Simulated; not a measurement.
**Molecular dynamics of Cs4Cu7Cl12, charge -1**

input.yaml

```yaml
crystal:
  lattice:
    - [4.745, -5.94, 0.0]
    - [4.745, 5.94, 0.0]
    - [0.0, 0.0, 11.22]
  atoms:
    - { symbol: Cs, position: [0.317, 0.683, 0.125] }
    - { symbol: Cs, position: [0.683, 0.317, 0.375] }
    - { symbol: Cu, position: [0.836, 0.836, 0.0] }
    - { symbol: Cu, position: [0.164, 0.164, 0.25] }
    - { symbol: Cu, position: [0.164, 0.164, 0.0] }
    - { symbol: Cu, position: [0.836, 0.836, 0.25] }
    - { symbol: Cl, position: [0.82, 0.616, 0.125] }
    - { symbol: Cl, position: [0.18, 0.384, 0.375] }
    - { symbol: Cl, position: [0.616, 0.82, 0.375] }
    - { symbol: Cl, position: [0.384, 0.18, 0.125] }
    - { symbol: Cl, position: [0.88, 0.12, 0.125] }
    - { symbol: Cl, position: [0.12, 0.88, 0.375] }
    - { symbol: Cs, position: [0.317, 0.683, 0.625] }
    - { symbol: Cs, position: [0.683, 0.317, 0.875] }
    - { symbol: Cu, position: [0.836, 0.836, 0.5] }
    - { symbol: Cu, position: [0.164, 0.164, 0.75] }
    - { symbol: Cu, position: [0.164, 0.164, 0.5] }
    - { symbol: Cl, position: [0.82, 0.616, 0.625] }
    - { symbol: Cl, position: [0.18, 0.384, 0.875] }
    - { symbol: Cl, position: [0.616, 0.82, 0.875] }
    - { symbol: Cl, position: [0.384, 0.18, 0.625] }
    - { symbol: Cl, position: [0.88, 0.12, 0.625] }
    - { symbol: Cl, position: [0.12, 0.88, 0.875] }
total_charge: -1
basis:
  ecutwfc: 420.0
kpoints:
  mp_grid: { grid: [2, 2, 1] }
hamiltonian:
  xc: pbe
scf:
  occupations: { method: fermi_dirac, width: 0.05 }
  lower_state_search: "off"
md:
  timestep: 3.0
  n_steps: 110
  ensemble: nve
  temperature: 1000.0
  initial_velocities: maxwell_boltzmann
  seed: 774010
```

Run as:

```bash
$ dft run input.yaml --threads 2 --pin off --max-ram 5120MiB --backend cpu --events-out ev --progress --plain --runs-dir out
```

It starts from an unrelaxed structure (largest force component 1.16 eV/Å).

Output, in part (step lines):

```
md step     0: t =     0.00 fs  T =  1000.0 K  F+E_penalty+E_count = -82030.54330753 eV  E_kin = 2.843720 eV  conserved = -82027.69958756 eV  (14 SCF iters)
md step     1: t =     3.00 fs  T =  1013.6 K  F+E_penalty+E_count = -82030.58211855 eV  E_kin = 2.882259 eV  conserved = -82027.69985979 eV  (10 SCF iters)
md step     2: t =     6.00 fs  T =  1029.6 K  F+E_penalty+E_count = -82030.62792608 eV  E_kin = 2.927788 eV  conserved = -82027.70013844 eV  (10 SCF iters)
md step     3: t =     9.00 fs  T =  1046.4 K  F+E_penalty+E_count = -82030.67613462 eV  E_kin = 2.975714 eV  conserved = -82027.70042110 eV  (11 SCF iters)
md step     4: t =    12.00 fs  T =  1062.4 K  F+E_penalty+E_count = -82030.72201165 eV  E_kin = 3.021298 eV  conserved = -82027.70071325 eV  (11 SCF iters)
md step     5: t =    15.00 fs  T =  1075.9 K  F+E_penalty+E_count = -82030.76065092 eV  E_kin = 3.059636 eV  conserved = -82027.70101502 eV  (5 SCF iters)
md step     6: t =    18.00 fs  T =  1085.1 K  F+E_penalty+E_count = -82030.78698618 eV  E_kin = 3.085672 eV  conserved = -82027.70131447 eV  (5 SCF iters)
md step     7: t =    21.00 fs  T =  1088.2 K  F+E_penalty+E_count = -82030.79600581 eV  E_kin = 3.094422 eV  conserved = -82027.70158393 eV  (4 SCF iters)
[... lines left out ...]
md step   110: t =   330.00 fs  T =   665.2 K  F+E_penalty+E_count = -82029.59096591 eV  E_kin = 1.891745 eV  conserved = -82027.69922085 eV  (11 SCF iters)
```

The steps, from the saved trajectory:

| time (fs) | T (K) | potential energy less start (eV) | conserved less start (meV/atom) |
| --- | --- | --- | --- |
| 0 | 1000 | 0.000 | 0.00 |
| 9 | 1046 | -0.133 | -0.04 |
| 18 | 1085 | -0.244 | -0.08 |
| 27 | 1070 | -0.202 | -0.10 |
| 36 | 975 | 0.069 | -0.08 |
| 45 | 824 | 0.501 | -0.02 |
| 54 | 678 | 0.916 | 0.04 |
| 63 | 599 | 1.141 | 0.06 |
| 72 | 610 | 1.110 | 0.04 |
| 81 | 685 | 0.896 | -0.02 |
| 90 | 757 | 0.689 | -0.10 |
| 99 | 754 | 0.696 | -0.14 |
| 108 | 649 | 0.995 | -0.10 |
| 117 | 508 | 1.401 | 0.02 |
| 126 | 461 | 1.532 | 0.04 |
| 135 | 539 | 1.310 | -0.07 |
| 144 | 643 | 1.014 | -0.07 |
| 153 | 732 | 0.759 | -0.13 |
| 162 | 740 | 0.736 | -0.13 |
| 171 | 653 | 0.987 | -0.05 |
| 180 | 537 | 1.317 | 0.01 |
| 189 | 452 | 1.558 | 0.02 |
| 198 | 415 | 1.663 | 0.02 |
| 207 | 428 | 1.627 | 0.02 |
| 216 | 493 | 1.441 | 0.00 |
| 225 | 589 | 1.168 | -0.06 |
| 234 | 657 | 0.973 | -0.11 |
| 243 | 655 | 0.980 | -0.09 |
| 252 | 609 | 1.111 | -0.03 |
| 261 | 585 | 1.179 | -0.01 |
| 270 | 610 | 1.108 | -0.03 |
| 279 | 658 | 0.970 | -0.05 |
| 288 | 698 | 0.857 | -0.06 |
| 297 | 713 | 0.814 | -0.05 |
| 306 | 708 | 0.831 | -0.03 |
| 315 | 691 | 0.877 | -0.03 |
| 324 | 671 | 0.937 | 0.00 |

The run went to its last step. The conserved energy stayed within 0.14 meV per atom of its start (net change 0.016 meV per atom), so the integration is sound. A run of 0.33 ps of so small a system gives no equilibrium averages. Limits of this set-up: coarse k mesh, a small cell, in which the defect meets its images, a typed lattice constant that wasn't relaxed here, charged cell in a uniform background, uncorrected.

Mean squared displacements from the first frame to the last, about the centre of mass: Cs 0.17 Å², Cu 0.43 Å², Cl 0.31 Å².

Last frame:

```xyz
23
Lattice="4.7450 -5.9400 0.0000 4.7450 5.9400 0.0000 0.0000 0.0000 11.2200" Properties=species:S:1:pos:R:3
Cs 4.955 1.675 0.885
Cs 4.888 -2.116 4.220
Cu 8.359 -0.447 -0.182
Cu 1.760 0.063 3.211
Cu 1.526 0.178 0.478
Cu 7.999 0.051 3.048
Cl 7.093 -1.673 1.284
Cl 3.346 1.470 3.823
Cl 7.106 1.700 4.300
Cl 2.992 -1.219 1.650
Cl 4.364 -4.596 1.428
Cl 4.758 4.561 4.219
Cs 4.658 2.342 7.129
Cs 4.716 -2.067 9.639
Cu 7.911 -0.007 5.856
Cu 0.283 0.214 8.553
Cu 1.096 -0.198 5.849
Cl 6.088 -0.761 6.955
Cl 2.379 1.429 9.664
Cl 6.901 0.944 9.718
Cl 2.792 -0.783 6.843
Cl 4.651 -4.226 6.971
Cl 5.540 4.041 9.783
```

The run took 16 min on 2 threads of Intel(R) Xeon(R) Platinum 8259CL CPU @ 2.50GHz (Skylake/Cascade Lake), with other jobs on the host, peak memory 1.7 GiB.
